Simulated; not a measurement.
# C2H5BSe: a spread of methods and bases, part 2 of 2

Gaussian basis; the settings change from run to run. The steps go on from the part before.

## Step 7: BHLYP/def2-TZVPD

This run has unrestricted orbitals, D4 dispersion.

File in.yaml:

```yaml
crystal:
  periodic: [false, false, false]
  atoms:
    - {symbol: C, position_ang: [-0.113346, 0.296387, -1.187614]}
    - {symbol: B, position_ang: [0.540002, 0.074732, 0.218018]}
    - {symbol: C, position_ang: [-0.127905, -0.722711, 1.337721]}
    - {symbol: Se, position_ang: [-0.978240, 0.555212, 2.208423]}
    - {symbol: H, position_ang: [0.435052, -0.334969, -1.901109]}
    - {symbol: H, position_ang: [0.016312, 1.323616, -1.536511]}
    - {symbol: H, position_ang: [-1.168756, 0.026357, -1.243291]}
    - {symbol: H, position_ang: [1.640515, 0.500251, 0.444166]}
    - {symbol: H, position_ang: [-0.155135, -1.765176, 1.643097]}
basis:
  gaussian: {orbitals: def2-TZVPD}
magnetization: {spin_polarized: true, initial_magnetization: 0}
hamiltonian: {xc: {name: BHLYP}, dispersion: d4}
output: {forces: true}
```

The run is started by

```console
$ dft run in.yaml --threads 2 --pin off --events-out ev --progress --plain --max-ram 4352MiB
```

What it wrote (excerpt; [...] marks lines left out):

```text
Functional definition: BHLYP
  name "BHLYP"
  cite "Becke, J. Chem. Phys. 98, 1372 (1993) doi:10.1063/1.464304"
  cite "Becke, Phys. Rev. A 38, 3098 (1988) doi:10.1103/PhysRevA.38.3098"
  cite "Lee, Yang & Parr, Phys. Rev. B 37, 785 (1988) doi:10.1103/PhysRevB.37.785"
[...]
1415 factors; their error is unknown
[...]
mean field -68179.33401959 eV, -2505.5443116077 hartree, gradient 2.8e-5 eV, S^2 0.000000; 3 other end points of the search recorded, 0 dependent functions left out
[...]
reference -68179.33421760 eV, -2505.5443188843 hartree; 28, 28 occupied and 185, 185 virtual orbitals, 1415 factors
Total energy: -68179.56005083 eV, -2505.5526181025 hartree
Atom 0 at    -0.113346     0.296387    -1.187614 Å, force    -0.035074     0.009189    -0.164011 eV/Å
Atom 1 at     0.540002     0.074732     0.218018 Å, force     0.363917    -0.035814    -0.190054 eV/Å
Atom 2 at    -0.127905    -0.722711     1.337721 Å, force    -0.163352     0.033176     0.214706 eV/Å
Atom 3 at    -0.978240     0.555212     2.208423 Å, force    -0.003124    -0.227729     0.054320 eV/Å
Atom 4 at     0.435052    -0.334969    -1.901109 Å, force    -0.137402     0.144713     0.168904 eV/Å
Atom 5 at     0.016312     1.323616    -1.536511 Å, force    -0.051003    -0.257012     0.094689 eV/Å
Atom 6 at    -1.168756     0.026357    -1.243291 Å, force     0.267549     0.081471     0.007385 eV/Å
Atom 7 at     1.640515     0.500251     0.444166 Å, force    -0.268032    -0.102920    -0.057666 eV/Å
Atom 8 at    -0.155135    -1.765176     1.643097 Å, force     0.026521     0.354926    -0.128273 eV/Å
Dipole moment:     0.071065    -0.281631    -0.161293 e Å
```

Wall time 28 s (2 threads of Arm Neoverse V1, shared host); peak memory 1.1 GiB.

Largest force 0.412 eV/Å, dipole 1.60 D, ⟨S²⟩ 0.000.

## Step 8: rPW86-PBE/cc-pVTZ

Set apart from the defaults: coordinates scaled by 0.96.

File in.yaml:

```yaml
crystal:
  periodic: [false, false, false]
  atoms:
    - {symbol: C, position_ang: [-0.108812, 0.284532, -1.140110]}
    - {symbol: B, position_ang: [0.518402, 0.071742, 0.209297]}
    - {symbol: C, position_ang: [-0.122789, -0.693803, 1.284212]}
    - {symbol: Se, position_ang: [-0.939110, 0.533003, 2.120086]}
    - {symbol: H, position_ang: [0.417650, -0.321570, -1.825064]}
    - {symbol: H, position_ang: [0.015660, 1.270672, -1.475051]}
    - {symbol: H, position_ang: [-1.122006, 0.025303, -1.193559]}
    - {symbol: H, position_ang: [1.574894, 0.480241, 0.426399]}
    - {symbol: H, position_ang: [-0.148929, -1.694569, 1.577374]}
basis:
  gaussian: {orbitals: cc-pVTZ}
hamiltonian: {xc: {name: rPW86-PBE}}
output: {forces: true}
```

Launched as before.

What it wrote (excerpt; [...] marks lines left out):

```text
Functional definition: rPW86-PBE
  name "rPW86-PBE"
  cite "Murray, Lee & Langreth, J. Chem. Theory Comput. 5, 2754 (2009) doi:10.1021/ct900365q"
  cite "Perdew, Burke & Ernzerhof, Phys. Rev. Lett. 77, 3865 (1996) doi:10.1103/PhysRevLett.77.3865"
  parent pbe
[...]
1220 factors; their error is unknown
[...]
mean field -68211.78988918 eV, -2506.7370428156 hartree, gradient 2.7e-5 eV, S^2 0.000000; 0 other end points of the search recorded, 0 dependent functions left out
[...]
reference -68211.78999130 eV, -2506.7370465685 hartree; 28, 28 occupied and 175, 175 virtual orbitals, 1220 factors
Total energy: -68211.78999130 eV, -2506.7370465685 hartree
Atom 0 at    -0.108812     0.284532    -1.140110 Å, force    -0.118749     0.102600    -0.143340 eV/Å
Atom 1 at     0.518402     0.071742     0.209297 Å, force     0.602833     0.239129     0.084137 eV/Å
Atom 2 at    -0.122789    -0.693803     1.284212 Å, force     0.942030    -2.006170    -0.691519 eV/Å
Atom 3 at    -0.939110     0.533003     2.120086 Å, force    -1.920106     2.720970     2.031858 eV/Å
Atom 4 at     0.417650    -0.321570    -1.825064 Å, force     0.823089    -0.953149    -1.146741 eV/Å
Atom 5 at     0.015660     1.270672    -1.475051 Å, force     0.193389     1.618333    -0.616757 eV/Å
Atom 6 at    -1.122006     0.025303    -1.193559 Å, force    -1.690269    -0.430035    -0.134987 eV/Å
Atom 7 at     1.574894     0.480241     0.426399 Å, force     1.173721     0.428403     0.182573 eV/Å
Atom 8 at    -0.148929    -1.694569     1.577374 Å, force    -0.005937    -1.720081     0.434776 eV/Å
Dipole moment:    -0.000919    -0.231709    -0.096065 e Å
```

Run time: 8.5 s. Hardware: 2 threads of Arm Neoverse V1, shared host.

Largest force 3.901 eV/Å, dipole 1.20 D.

## Step 9: revPBE0/def2-mTZVPP

This run has multiplicity 3, density fitting with def2-universal-jkfit, D4 dispersion, high accuracy.

File in.yaml:

```yaml
crystal:
  periodic: [false, false, false]
  atoms:
    - {symbol: C, position_ang: [-0.113346, 0.296387, -1.187614]}
    - {symbol: B, position_ang: [0.540002, 0.074732, 0.218018]}
    - {symbol: C, position_ang: [-0.127905, -0.722711, 1.337721]}
    - {symbol: Se, position_ang: [-0.978240, 0.555212, 2.208423]}
    - {symbol: H, position_ang: [0.435052, -0.334969, -1.901109]}
    - {symbol: H, position_ang: [0.016312, 1.323616, -1.536511]}
    - {symbol: H, position_ang: [-1.168756, 0.026357, -1.243291]}
    - {symbol: H, position_ang: [1.640515, 0.500251, 0.444166]}
    - {symbol: H, position_ang: [-0.155135, -1.765176, 1.643097]}
basis:
  gaussian: {orbitals: def2-mTZVPP, fitting: {mean_field: def2-universal-jkfit}}
magnetization: {spin_polarized: true, initial_magnetization: 2}
hamiltonian: {xc: {name: revPBE0}, dispersion: d4}
accuracy: high
output: {forces: true}
```

Same command.

What it wrote (excerpt; [...] marks lines left out):

```text
Functional definition: revPBE0
  name "revPBE0"
  cite "Zhang & Yang, Phys. Rev. Lett. 80, 890 (1998) doi:10.1103/PhysRevLett.80.890"
  cite "Adamo & Barone, J. Chem. Phys. 110, 6158 (1999) doi:10.1063/1.478522"
  cite "Perdew, Burke & Ernzerhof, Phys. Rev. Lett. 77, 3865 (1996) doi:10.1103/PhysRevLett.77.3865"
[...]
581 factors; integrals over basis functions are off by at most 2.5e-1 eV
[...]
mean field -68174.03113316 eV, -2505.3494341257 hartree, gradient 5.1e-8 eV, S^2 2.007838; 2 other end points of the search recorded, 0 dependent functions left out
[...]
reference -68174.03113665 eV, -2505.3494342539 hartree; 29, 27 occupied and 89, 91 virtual orbitals, 581 factors
Total energy: -68174.45648643 eV, -2505.3650655699 hartree
Atom 0 at    -0.113346     0.296387    -1.187614 Å, force    -0.060518     0.104979     0.219158 eV/Å
Atom 1 at     0.540002     0.074732     0.218018 Å, force     0.746487    -0.430809    -0.932652 eV/Å
Atom 2 at    -0.127905    -0.722711     1.337721 Å, force     0.372410    -1.427015    -0.357455 eV/Å
Atom 3 at    -0.978240     0.555212     2.208423 Å, force    -1.301013     1.406239     1.460315 eV/Å
Atom 4 at     0.435052    -0.334969    -1.901109 Å, force     0.060711    -0.003335    -0.023711 eV/Å
Atom 5 at     0.016312     1.323616    -1.536511 Å, force     0.049485     0.090438    -0.118522 eV/Å
Atom 6 at    -1.168756     0.026357    -1.243291 Å, force    -0.030121    -0.030762     0.006812 eV/Å
Atom 7 at     1.640515     0.500251     0.444166 Å, force     0.040083     0.190072    -0.102046 eV/Å
Atom 8 at    -0.155135    -1.765176     1.643097 Å, force     0.122475     0.100192    -0.151898 eV/Å
Dipole moment:    -0.046442    -0.140984    -0.078428 e Å
```

Wall time 9.5 s (2 threads of Arm Neoverse V1, shared host).

Largest force 2.409 eV/Å, dipole 0.81 D, ⟨S²⟩ 2.008.

## Step 10: B3LYP5/def2-mTZVP

Edit in.yaml of step 9 so:

```diff
@@ -13,6 +13,3 @@
 basis:
-  gaussian: {orbitals: def2-mTZVPP, fitting: {mean_field: def2-universal-jkfit}}
-magnetization: {spin_polarized: true, initial_magnetization: 2}
-hamiltonian: {xc: {name: revPBE0}, dispersion: d4}
-accuracy: high
-output: {forces: true}
+  gaussian: {orbitals: def2-mTZVP}
+hamiltonian: {xc: {name: B3LYP5}}
```

Launched as before.

What it wrote (excerpt; [...] marks lines left out):

```text
Functional definition: B3LYP5
  name "B3LYP5"
  cite "Stephens, Devlin, Chabalowski & Frisch, J. Phys. Chem. 98, 11623 (1994) doi:10.1021/j100096a001"
  cite "Becke, Phys. Rev. A 38, 3098 (1988) doi:10.1103/PhysRevA.38.3098"
  cite "Lee, Yang & Parr, Phys. Rev. B 37, 785 (1988) doi:10.1103/PhysRevB.37.785"
  cite "Vosko, Wilk & Nusair, Can. J. Phys. 58, 1200 (1980) doi:10.1139/p80-159"
[...]
1158 factors; their error is unknown
[...]
mean field -68176.51629885 eV, -2505.4407622802 hartree, gradient 7.3e-5 eV, S^2 0.000000; 0 other end points of the search recorded, 0 dependent functions left out
reference -68176.51655809 eV, -2505.4407718070 hartree; 28, 28 occupied and 80, 80 virtual orbitals, 1158 factors
Total energy: -68176.51655809 eV, -2505.4407718070 hartree
```

Wall time 1.8 s (2 threads of Arm Neoverse V1, shared host).

## Step 11: The runs in one table

```
              level  charge  multiplicity  geometry  functions  energy (eV)   time
      wB97M-V/6-31G       0             1    shaken         66   -68159.094   13 s
      B97/def2-TZVP       0             1    shaken        171   -68165.479  8.5 s
 r2SCAN/aug-cc-pVDZ      -1             2   relaxed        150   -68178.781   20 s
    CCSD/def2-mTZVP       1             2   relaxed        108   -68122.201   22 s
     revPBE/cc-pVTZ       0             3    shaken        203   -68172.546   36 s
   BHLYP/def2-TZVPD       0             1   relaxed        213   -68179.560   28 s
  rPW86-PBE/cc-pVTZ       0             1    scaled        203   -68211.790  8.5 s
revPBE0/def2-mTZVPP       0             3   relaxed        118   -68174.456  9.5 s
  B3LYP5/def2-mTZVP       0             1   relaxed        108   -68176.517  1.8 s
```

## Step 12: Outcome

What follows sums up all 2 parts.

```
                                         quantity                     value
                                             runs                         9
                                         quickest  B3LYP5/def2-mTZVP, 1.8 s
                                          slowest      revPBE/cc-pVTZ, 36 s
spread of total energies, same state and geometry                    3.0 eV
```

What this shows: revPBE/cc-pVTZ took 20 times as long as B3LYP5/def2-mTZVP. The jobs differ in tasks and options as well as level. At the PBE0-D4/def2-TZVP geometry and in the same state, runs without warnings or point charges leave forces up to 0.41 eV/Å (BHLYP/def2-TZVPD), against 52.4 eV/Å where the atoms were moved.
